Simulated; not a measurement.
**SbH₂+ (singlet): one geometry, many settings at angle H2–Sb1–H3 = 90.2°**

What do other methods and options give for SbH₂+ (singlet) at this geometry, and how long do they take?

Program: an electronic-structure code, Gaussian basis. Level of theory: the settings change from run to run. These are calculated values, not measurements.

12 further runs of the same task are left out: 10 that didn't finish, 2 set aside as unsound or not needed.

## Step 1: The system

The geometry derives from a PBE0/def2-TZVP stationary point (not a proven minimum). One angle is set to the value named; bond lengths are kept. No spin-orbit coupling is included. Elements past krypton take def2 core potentials.

3 atoms, charge 1, spin multiplicity 1.

Atoms are counted from 1 here; the program's logs count them from 0.

Bond lengths: Sb1–H2 1.709 Å, Sb1–H3 1.709 Å. Angles: H2–Sb1–H3 90.2°.

## Step 2: CCSD on RHF/def2-SVP

Contents of in.yaml:

```yaml
crystal:
  periodic: [false, false, false]
  atoms:
    - {symbol: Sb, position_ang: [0.000000, -0.019641, 0.000000]}
    - {symbol: H, position_ang: [0.000000, 1.186306, -1.210269]}
    - {symbol: H, position_ang: [0.000000, 1.186365, 1.210211]}
basis:
  gaussian: {orbitals: def2-SVP}
total_charge: 1
magnetization: {spin_polarized: false}
correlation: {method: ccsd, electrons: all, diis_vectors: 2}
output: {forces: true}
```

The run is started by

```bash
> dft run in.yaml --threads 1 --pin off --events-out ev --progress --plain --max-ram 2393MiB
```

What it wrote:

```text
Functional definition: HF
  name "HF"
  cite "Fock, Z. Phys. 61, 126 (1930) doi:10.1007/BF01340294"
  parent pbe
  exchange = exact_x
  correlation = 0
436 factors; integrals over basis functions are off by at most 5.5e-4 eV
mean field evaluation 1: about -6533.0011 eV, gradient 6.9e0 eV
mean field evaluation 2: about -6533.0052 eV, gradient 6.9e0 eV
mean field evaluation 4: about -6533.2288 eV, gradient 2.9e-1 eV
mean field evaluation 8: about -6533.2288 eV, gradient 2.2e-3 eV
mean field evaluation 16: about -6533.2282 eV, gradient 3.0e-1 eV
mean field -6533.22880271 eV, -240.0917301179 hartree, gradient 6.3e-7 eV, S^2 0.000000; 0 other end points of the search recorded, 0 dependent functions left out; unrestricted orbitals would lower it
reference -6533.22880271 eV, -240.0917301179 hartree; 12, 12 occupied and 24, 24 virtual orbitals, 436 factors
second order -3.10107517 eV of doubles, -0.00000000 eV of singles
cycle   1  -3.53283208 eV  change   -4.3e-1 eV  update   6.1e-2
cycle   2  -3.75222944 eV  change   -2.2e-1 eV  update   2.5e-2
cycle   3  -3.76578333 eV  change   -1.4e-2 eV  update   7.2e-3
cycle   4  -3.76808959 eV  change   -2.3e-3 eV  update   2.3e-3
cycle   5  -3.76678161 eV  change    1.3e-3 eV  update   7.4e-4
cycle   6  -3.76681655 eV  change   -3.5e-5 eV  update   2.9e-4
cycle   7  -3.76649707 eV  change    3.2e-4 eV  update   1.2e-4
cycle   8  -3.76646228 eV  change    3.5e-5 eV  update   4.7e-5
cycle   9  -3.76640383 eV  change    5.8e-5 eV  update   2.0e-5
cycle  10  -3.76640355 eV  change    2.8e-7 eV  update   6.6e-6
cycle  11  -3.76640062 eV  change    2.9e-6 eV  update   2.7e-6
the calculation of the forces begins
Total energy: -6536.99520333 eV, -240.2301427879 hartree
Atom 0 at     0.000000    -0.019641     0.000000 Å, force    -0.000000     0.063869    -0.000002 eV/Å
Atom 1 at     0.000000     1.186306    -1.210269 Å, force     0.000000    -0.031935    -0.010030 eV/Å
Atom 2 at     0.000000     1.186365     1.210211 Å, force    -0.000000    -0.031934     0.010032 eV/Å
Dipole moment:    -0.000000     0.088551    -0.000002 e Å
```

Run time: 4.8 s. Hardware: 1 thread of Intel Xeon at 2.50GHz, shared host.

From the report: correlation -3.7664 eV; T1 0.007; largest double amplitude 0.08.

## Step 3: MRCISD+Q(relaxed)(4,5)/def2-SVP

Contents of in.yaml:

```yaml
crystal:
  periodic: [false, false, false]
  atoms:
    - {symbol: Sb, position_ang: [0.000000, -0.019641, 0.000000]}
    - {symbol: H, position_ang: [0.000000, 1.186306, -1.210269]}
    - {symbol: H, position_ang: [0.000000, 1.186365, 1.210211]}
basis:
  gaussian: {orbitals: def2-SVP, point_charges: [{charge: 1.00, position_ang: [3.174, -0.375, -0.034]}]}
total_charge: 1
correlation: {method: fic_mrcisd_q_relaxed, electrons: outside_noble_gas, active_space: {window: {electrons: 4, orbitals: 5}}}
accuracy: high
```

Launched as before.

What it wrote:

```text
Functional definition: HF
  name "HF"
  cite "Fock, Z. Phys. 61, 126 (1930) doi:10.1007/BF01340294"
  parent pbe
  exchange = exact_x
  correlation = 0
834 factors; integrals over basis functions are off by at most 2.8e-9 eV
mean field evaluation 1: about -6528.3904 eV, gradient 7.6e0 eV
mean field evaluation 2: about -6528.3939 eV, gradient 7.6e0 eV
mean field evaluation 4: about -6528.6434 eV, gradient 3.9e-1 eV
mean field evaluation 8: about -6528.6440 eV, gradient 5.7e-4 eV
mean field -6528.64399842 eV, -239.9232416681 hartree, gradient 4.6e-8 eV, S^2 0.000000; 0 other end points of the search recorded, 0 dependent functions left out; unrestricted orbitals would lower it
reference -6528.64399842 eV, -239.9232416681 hartree; 12, 12 occupied and 24, 24 virtual orbitals, 834 factors
state -6529.74196291 eV, -239.9635911189 hartree
contracted CI cycle   1: correlation 0.00000000 eV, 0.0000000000 hartree, residual 9.56e0 eV
contracted CI cycle   2: correlation -1.62927617 eV, -0.0598747947 hartree, residual 2.22e0 eV
contracted CI cycle   3: correlation -1.73326110 eV, -0.0636961704 hartree, residual 9.79e-1 eV
contracted CI cycle   4: correlation -1.75492059 eV, -0.0644921423 hartree, residual 4.73e-1 eV
contracted CI cycle   5: correlation -1.76002427 eV, -0.0646796989 hartree, residual 1.97e-1 eV
contracted CI cycle   6: correlation -1.76089552 eV, -0.0647117167 hartree, residual 7.84e-2 eV
contracted CI cycle   7: correlation -1.76103617 eV, -0.0647168857 hartree, residual 3.21e-2 eV
contracted CI cycle   8: correlation -1.76106740 eV, -0.0647180331 hartree, residual 2.06e-2 eV
contracted CI cycle   9: correlation -1.76108009 eV, -0.0647184997 hartree, residual 1.35e-2 eV
contracted CI cycle  10: correlation -1.76108520 eV, -0.0647186873 hartree, residual 7.58e-3 eV
contracted CI cycle  11: correlation -1.76108663 eV, -0.0647187398 hartree, residual 4.06e-3 eV
contracted CI cycle  12: correlation -1.76108712 eV, -0.0647187580 hartree, residual 2.48e-3 eV
contracted CI cycle  13: correlation -1.76108734 eV, -0.0647187660 hartree, residual 1.75e-3 eV
contracted CI cycle  14: correlation -1.76108743 eV, -0.0647187693 hartree, residual 9.70e-4 eV
contracted CI cycle  15: correlation -1.76108745 eV, -0.0647187702 hartree, residual 4.57e-4 eV
contracted CI cycle  16: correlation -1.76108746 eV, -0.0647187704 hartree, residual 2.03e-4 eV
contracted CI cycle  17: correlation -1.76108746 eV, -0.0647187705 hartree, residual 9.60e-5 eV
contracted CI cycle  18: correlation -1.76108746 eV, -0.0647187705 hartree, residual 4.82e-5 eV
contracted CI cycle  19: correlation -1.76108746 eV, -0.0647187705 hartree, residual 2.32e-5 eV
contracted CI cycle  20: correlation -1.76108746 eV, -0.0647187705 hartree, residual 1.11e-5 eV
state -6529.74196291 eV, -239.9635911189 hartree; corrected -6531.58180503 eV, -240.0312040698 hartree
Total energy: -6531.58180503 eV, -240.0312040698 hartree
```

Wall time 8 s (1 thread of Intel Xeon at 2.50GHz, shared host).

From the report: 100 determinants; active occupations 1.97, 1.92, 0.06, 0.04, 0.01.

## Step 4: NEVPT4(SD)(2,3)/def2-SVP

Contents of in.yaml:

```yaml
crystal:
  periodic: [false, false, false]
  atoms:
    - {symbol: Sb, position_ang: [0.000000, -0.019641, 0.000000]}
    - {symbol: H, position_ang: [0.000000, 1.186306, -1.210269]}
    - {symbol: H, position_ang: [0.000000, 1.186365, 1.210211]}
basis:
  gaussian: {orbitals: def2-SVP}
total_charge: 1
correlation: {method: fic_nevpt4_sd, electrons: outside_noble_gas, active_space: {window: {electrons: 2, orbitals: 3}}}
```

Launched as before.

What it wrote:

```text
Functional definition: HF
  name "HF"
  cite "Fock, Z. Phys. 61, 126 (1930) doi:10.1007/BF01340294"
  parent pbe
  exchange = exact_x
  correlation = 0
436 factors; integrals over basis functions are off by at most 5.5e-4 eV
mean field evaluation 1: about -6533.0011 eV, gradient 6.9e0 eV
mean field evaluation 2: about -6533.0052 eV, gradient 6.9e0 eV
mean field evaluation 4: about -6533.2288 eV, gradient 2.9e-1 eV
mean field evaluation 8: about -6533.2288 eV, gradient 2.2e-3 eV
mean field -6533.22880271 eV, -240.0917301179 hartree, gradient 6.3e-7 eV, S^2 0.000000; 0 other end points of the search recorded, 0 dependent functions left out; unrestricted orbitals would lower it
reference -6533.22880271 eV, -240.0917301179 hartree; 12, 12 occupied and 24, 24 virtual orbitals, 436 factors
state -6533.82308705 eV, -240.1135696648 hartree
state -6533.82308705 eV, -240.1135696648 hartree; corrected -6536.00515329 eV, -240.1937591200 hartree
state -6533.79503248 eV, -240.1125386782 hartree
state -6533.79503248 eV, -240.1125386782 hartree; corrected -6535.98689659 eV, -240.1930881986 hartree
state -6533.82308705 eV, -240.1135696648 hartree; corrected -6536.00515329 eV, -240.1937591200 hartree
the orbitals are reached from a further start. From the first start the search ends at -6533.79500973 eV, -240.1125378421 hartree
Total energy: -6536.00515329 eV, -240.1937591200 hartree
```

Wall time 6.6 s (1 thread of Intel Xeon at 2.50GHz, shared host).

From the report: 3 determinants; active occupations 1.93, 0.05, 0.01.

## Step 5: BCCD(T) on UHF/def2-SVP

Changes to in.yaml since step 4:

```diff
@@ -9,2 +9,3 @@
 total_charge: 1
-correlation: {method: fic_nevpt4_sd, electrons: outside_noble_gas, active_space: {window: {electrons: 2, orbitals: 3}}}
+magnetization: {spin_polarized: true, initial_magnetization: 0}
+correlation: {method: bccd_t, electrons: all}
```

The command is unchanged.

What it wrote:

```text
Functional definition: HF
  name "HF"
  cite "Fock, Z. Phys. 61, 126 (1930) doi:10.1007/BF01340294"
  parent pbe
  exchange = exact_x
  correlation = 0
436 factors; integrals over basis functions are off by at most 5.5e-4 eV
mean field evaluation 1: about -6532.9787 eV, gradient 4.9e0 eV
mean field evaluation 2: about -6533.0029 eV, gradient 4.9e0 eV
mean field evaluation 4: about -6533.2286 eV, gradient 2.0e-1 eV
mean field evaluation 8: about -6533.2288 eV, gradient 1.0e-6 eV
mean field evaluation 16: about -6533.2331 eV, gradient 2.8e-2 eV
mean field evaluation 32: about -6533.2288 eV, gradient 4.5e-4 eV
mean field evaluation 64: about -6531.5747 eV, gradient 4.7e-1 eV
mean field evaluation 96: about -6531.5656 eV, gradient 9.2e-2 eV
mean field evaluation 128: about -6529.7163 eV, gradient 3.5e0 eV
mean field -6533.23335302 eV, -240.0918973388 hartree, gradient 8.3e-6 eV, S^2 0.096830; 7 other end points of the search recorded, 0 dependent functions left out
determinant -6533.23335302 eV, -240.0918973388 hartree, with singles and doubles -6536.98974142 eV, -240.2299420663 hartree
determinant -6531.56592794 eV, -240.0306205974 hartree, with singles and doubles -6535.08495423 eV, -240.1599424282 hartree
determinant -6529.96272357 eV, -239.9717039237 hartree, with singles and doubles -6533.34176187 eV, -240.0958812908 hartree
reference -6533.23335302 eV, -240.0918973388 hartree; 12, 12 occupied and 24, 24 virtual orbitals, 436 factors
second order -3.04722199 eV of doubles, -0.00000000 eV of singles
cycle   1  -3.76861431 eV  change   -1.2e-2 eV  update   1.2e-2
cycle   2  -3.75955258 eV  change    9.1e-3 eV  update   6.3e-3
cycle   3  -3.75693348 eV  change    2.6e-3 eV  update   4.2e-3
cycle   4  -3.75746163 eV  change   -5.3e-4 eV  update   2.8e-3
cycle   5  -3.75751054 eV  change   -4.9e-5 eV  update   1.7e-3
cycle   6  -3.75752096 eV  change   -1.0e-5 eV  update   6.2e-4
cycle   7  -3.75768218 eV  change   -1.6e-4 eV  update   1.9e-4
cycle   8  -3.75764486 eV  change    3.7e-5 eV  update   5.7e-5
cycle   9  -3.75762387 eV  change    2.1e-5 eV  update   1.8e-5
cycle  10  -3.75762334 eV  change    5.3e-7 eV  update   5.7e-6
perturbative correction -0.08721121 eV, -0.0032049530 hartree
Total energy: -6537.07818757 eV, -240.2331924025 hartree
```

It took 13 s on 1 thread of Intel Xeon at 2.50GHz, shared host.

From the report: ⟨S²⟩ of the determinant 0.097 (pure singlet: 0.00); correlation -3.8448 eV; largest double amplitude 0.08.

## Step 6: CCSD on RHF/def2-SVP

Contents of in.yaml:

```yaml
crystal:
  periodic: [false, false, false]
  atoms:
    - {symbol: Sb, position_ang: [0.000000, -0.019641, 0.000000]}
    - {symbol: H, position_ang: [0.000000, 1.186306, -1.210269]}
    - {symbol: H, position_ang: [0.000000, 1.186365, 1.210211]}
basis:
  gaussian: {orbitals: def2-SVP, point_charges: [{charge: 0.50, position_ang: [3.366, -0.785, -0.718]}]}
total_charge: 1
magnetization: {spin_polarized: false}
correlation: {method: ccsd, electrons: all}
accuracy: high
```

Same command.

What it wrote:

```text
Functional definition: HF
  name "HF"
  cite "Fock, Z. Phys. 61, 126 (1930) doi:10.1007/BF01340294"
  parent pbe
  exchange = exact_x
  correlation = 0
834 factors; integrals over basis functions are off by at most 2.8e-9 eV
mean field evaluation 1: about -6530.9034 eV, gradient 7.0e0 eV
mean field evaluation 2: about -6530.9068 eV, gradient 7.0e0 eV
mean field evaluation 4: about -6531.1299 eV, gradient 3.0e-1 eV
mean field evaluation 8: about -6531.1301 eV, gradient 3.9e-4 eV
mean field evaluation 16: about -6531.1294 eV, gradient 3.1e-1 eV
mean field -6531.13014708 eV, -240.0146059461 hartree, gradient 5.2e-8 eV, S^2 0.000000; 0 other end points of the search recorded, 0 dependent functions left out; unrestricted orbitals would lower it
reference -6531.13014708 eV, -240.0146059461 hartree; 12, 12 occupied and 24, 24 virtual orbitals, 834 factors
second order -3.10745273 eV of doubles, -0.00000000 eV of singles
cycle   1  -3.53899112 eV  change   -4.3e-1 eV  update   6.2e-2
cycle   2  -3.76043216 eV  change   -2.2e-1 eV  update   2.6e-2
cycle   3  -3.77448524 eV  change   -1.4e-2 eV  update   7.4e-3
cycle   4  -3.77554785 eV  change   -1.1e-3 eV  update   2.5e-3
cycle   5  -3.77526444 eV  change    2.8e-4 eV  update   7.4e-4
cycle   6  -3.77509086 eV  change    1.7e-4 eV  update   2.3e-4
cycle   7  -3.77515377 eV  change   -6.3e-5 eV  update   8.3e-5
cycle   8  -3.77515873 eV  change   -5.0e-6 eV  update   3.6e-5
cycle   9  -3.77514344 eV  change    1.5e-5 eV  update   1.6e-5
cycle  10  -3.77514982 eV  change   -6.4e-6 eV  update   8.3e-6
cycle  11  -3.77514972 eV  change    1.0e-7 eV  update   4.0e-6
cycle  12  -3.77514953 eV  change    2.0e-7 eV  update   1.2e-6
cycle  13  -3.77514905 eV  change    4.8e-7 eV  update   5.2e-7
cycle  14  -3.77514929 eV  change   -2.4e-7 eV  update   3.1e-7
cycle  15  -3.77514939 eV  change   -1.0e-7 eV  update   1.2e-7
cycle  16  -3.77514936 eV  change    2.8e-8 eV  update   4.8e-8
cycle  17  -3.77514932 eV  change    4.0e-8 eV  update   1.9e-8
cycle  18  -3.77514883 eV  change    4.9e-7 eV  update   1.3e-7
cycle  19  -3.77514863 eV  change    2.0e-7 eV  update   5.5e-8
cycle  20  -3.77514860 eV  change    2.8e-8 eV  update   1.7e-8
cycle  21  -3.77514861 eV  change   -7.9e-9 eV  update   4.9e-9
cycle  22  -3.77514861 eV  change   -2.9e-9 eV  update   1.4e-9
cycle  23  -3.77514861 eV  change  -5.8e-10 eV  update  3.5e-10
Total energy: -6534.90529569 eV, -240.1533400986 hartree
```

Wall time 4.9 s (1 thread of Intel Xeon at 2.50GHz, shared host).

From the report: correlation -3.7751 eV; T1 0.007; largest double amplitude 0.08.

## Step 7: CCSDT(Q)/def2-SVP

Contents of in.yaml:

```yaml
crystal:
  periodic: [false, false, false]
  atoms:
    - {symbol: Sb, position_ang: [0.000000, -0.019641, 0.000000]}
    - {symbol: H, position_ang: [0.000000, 1.186306, -1.210269]}
    - {symbol: H, position_ang: [0.000000, 1.186365, 1.210211]}
basis:
  gaussian: {orbitals: def2-SVP}
total_charge: 1
magnetization: {spin_polarized: false}
hamiltonian: {xc: {name: r2SCAN}}
correlation: {method: ccsdt_q, electrons: outside_noble_gas}
accuracy: high
```

Same command.

What it wrote:

```text
Functional definition: r2SCAN
  name "r2SCAN"
  cite "Furness, Kaplan, Ning, Perdew & Sun, J. Phys. Chem. Lett. 11, 8208 (2020) doi:10.1021/acs.jpclett.0c02405"
  cite "Furness, Kaplan, Ning, Perdew & Sun, J. Phys. Chem. Lett. 11, 9248 (2020) doi:10.1021/acs.jpclett.0c03077"
  parent r2scan
  parameter k0 = 0.174
  parameter k1 = 0.065
  parameter a1 = 4.9479
  exchange = r2scan_x(k0 = k0, k1 = k1, a1 = a1)
  correlation = r2scan_c
834 factors; integrals over basis functions are off by at most 2.8e-9 eV
mean field evaluation 1: about -6562.1912 eV, gradient 1.1e1 eV
mean field evaluation 2: about -6562.1836 eV, gradient 1.1e1 eV
mean field evaluation 4: about -6562.6768 eV, gradient 1.9e0 eV
mean field evaluation 8: about -6562.6891 eV, gradient 1.2e-2 eV
mean field evaluation 16: about -6562.6891 eV, gradient 4.4e-8 eV
mean field -6562.68910572 eV, -241.1743762846 hartree, gradient 5.2e-8 eV, S^2 0.000000; 0 other end points of the search recorded, 0 dependent functions left out
9 core orbitals not correlated: weight in the atoms' cores, before any rotation towards them, 0.999 or more for the frozen orbitals, at most 0.000 for the correlated occupied ones
reference -6532.92341521 eV, -240.0805073344 hartree; 3, 3 occupied and 24, 24 virtual orbitals, 834 factors
second order -2.25085089 eV of doubles, -0.16808427 eV of singles
cycle   1  -2.83560437 eV  change   -4.2e-1 eV  update   5.9e-2
cycle   2  -3.08389604 eV  change   -2.5e-1 eV  update   2.6e-2
cycle   3  -3.09087816 eV  change   -7.0e-3 eV  update   7.5e-3
cycle   4  -3.09423362 eV  change   -3.4e-3 eV  update   3.6e-3
cycle   5  -3.09349849 eV  change    7.4e-4 eV  update   1.3e-3
cycle   6  -3.09334871 eV  change    1.5e-4 eV  update   5.9e-4
cycle   7  -3.09362384 eV  change   -2.8e-4 eV  update   2.5e-4
cycle   8  -3.09359332 eV  change    3.1e-5 eV  update   7.4e-5
cycle   9  -3.09355056 eV  change    4.3e-5 eV  update   2.2e-5
cycle  10  -3.09355958 eV  change   -9.0e-6 eV  update   6.9e-6
cycle  11  -3.09356151 eV  change   -1.9e-6 eV  update   2.3e-6
cycle  12  -3.09356142 eV  change    8.8e-8 eV  update   7.6e-7
cycle  13  -3.09356075 eV  change    6.7e-7 eV  update   2.3e-7
cycle  14  -3.09356076 eV  change   -1.1e-8 eV  update   7.3e-8
cycle  15  -3.09356079 eV  change   -2.8e-8 eV  update   3.2e-8
cycle  16  -3.09356080 eV  change   -1.1e-8 eV  update   1.7e-8
cycle  17  -3.09356081 eV  change   -1.0e-8 eV  update   1.9e-8
cycle  18  -3.09356081 eV  change   6.0e-10 eV  update   6.6e-9
cycle  19  -3.09356081 eV  change   -2.1e-9 eV  update   2.1e-9
cycle  20  -3.09356081 eV  change  -4.6e-11 eV  update  6.7e-10
perturbative correction -0.00215836 eV, -0.0000793181 hartree
Total energy: -6536.01913438 eV, -240.1942729154 hartree
```

Run time: 12 s. Hardware: 1 thread of Intel Xeon at 2.50GHz, shared host.

From the report: correlation -3.0957 eV; T1 0.021; largest double amplitude 0.09. The orbitals are Kohn-Sham ones, so correlation energy and T1 don't compare with those on Hartree-Fock orbitals.

## Step 8: CCSDT(Q)/def2-mTZVP

Changes to in.yaml since step 7:

```diff
@@ -7,7 +7,6 @@
 basis:
-  gaussian: {orbitals: def2-SVP}
+  gaussian: {orbitals: def2-mTZVP}
 total_charge: 1
 magnetization: {spin_polarized: false}
-hamiltonian: {xc: {name: r2SCAN}}
+hamiltonian: {xc: {name: PBE}}
 correlation: {method: ccsdt_q, electrons: outside_noble_gas}
-accuracy: high
```

The command is unchanged.

What it wrote:

```text
Functional definition: PBE
  name "PBE"
  cite "Perdew, Burke & Ernzerhof, Phys. Rev. Lett. 77, 3865 (1996) doi:10.1103/PhysRevLett.77.3865"
  parent pbe
  parameter kappa = 0.804
  parameter beta = 0.06672455060314922
  exchange = pbe_x(kappa = kappa, mu = beta*pi^2/3)
  correlation = pbe_c(beta = beta)
845 factors; integrals over basis functions are off by at most 1.5e-7 eV
mean field evaluation 1: about -6559.3065 eV, gradient 1.4e1 eV
mean field evaluation 2: about -6559.3018 eV, gradient 1.4e1 eV
mean field evaluation 4: about -6560.1450 eV, gradient 3.0e0 eV
mean field evaluation 8: about -6560.1766 eV, gradient 4.2e-3 eV
mean field -6560.17663956 eV, -241.0820448565 hartree, gradient 5.3e-6 eV, S^2 0.000000; 0 other end points of the search recorded, 0 dependent functions left out
9 core orbitals not correlated: weight in the atoms' cores, before any rotation towards them, 0.999 or more for the frozen orbitals, at most 0.000 for the correlated occupied ones
reference -6532.74760391 eV, -240.0740463881 hartree; 3, 3 occupied and 30, 30 virtual orbitals, 845 factors
second order -2.09480063 eV of doubles, -0.24534422 eV of singles
cycle   1  -2.70917196 eV  change   -3.7e-1 eV  update   6.1e-2
cycle   2  -2.96575469 eV  change   -2.6e-1 eV  update   2.7e-2
cycle   3  -2.97576405 eV  change   -1.0e-2 eV  update   7.6e-3
cycle   4  -2.97777008 eV  change   -2.0e-3 eV  update   3.7e-3
cycle   5  -2.97822817 eV  change   -4.6e-4 eV  update   1.3e-3
cycle   6  -2.97762554 eV  change    6.0e-4 eV  update   6.1e-4
cycle   7  -2.97788704 eV  change   -2.6e-4 eV  update   2.7e-4
cycle   8  -2.97790794 eV  change   -2.1e-5 eV  update   7.7e-5
cycle   9  -2.97785823 eV  change    5.0e-5 eV  update   2.3e-5
cycle  10  -2.97786143 eV  change   -3.2e-6 eV  update   7.0e-6
cycle  11  -2.97786241 eV  change   -9.8e-7 eV  update   2.4e-6
cycle  12  -2.97786272 eV  change   -3.1e-7 eV  update   7.7e-7
cycle  13  -2.97786238 eV  change    3.5e-7 eV  update   2.5e-7
perturbative correction -0.00206711 eV, -0.0000759650 hartree
Total energy: -6535.72753339 eV, -240.1835567770 hartree
```

It took 7 s on 1 thread of Intel Xeon at 2.50GHz, shared host.

From the report: correlation -2.9799 eV; T1 0.022; largest double amplitude 0.08. The orbitals are Kohn-Sham ones, so correlation energy and T1 don't compare with those on Hartree-Fock orbitals.

(Continued in part 2 of 2.)
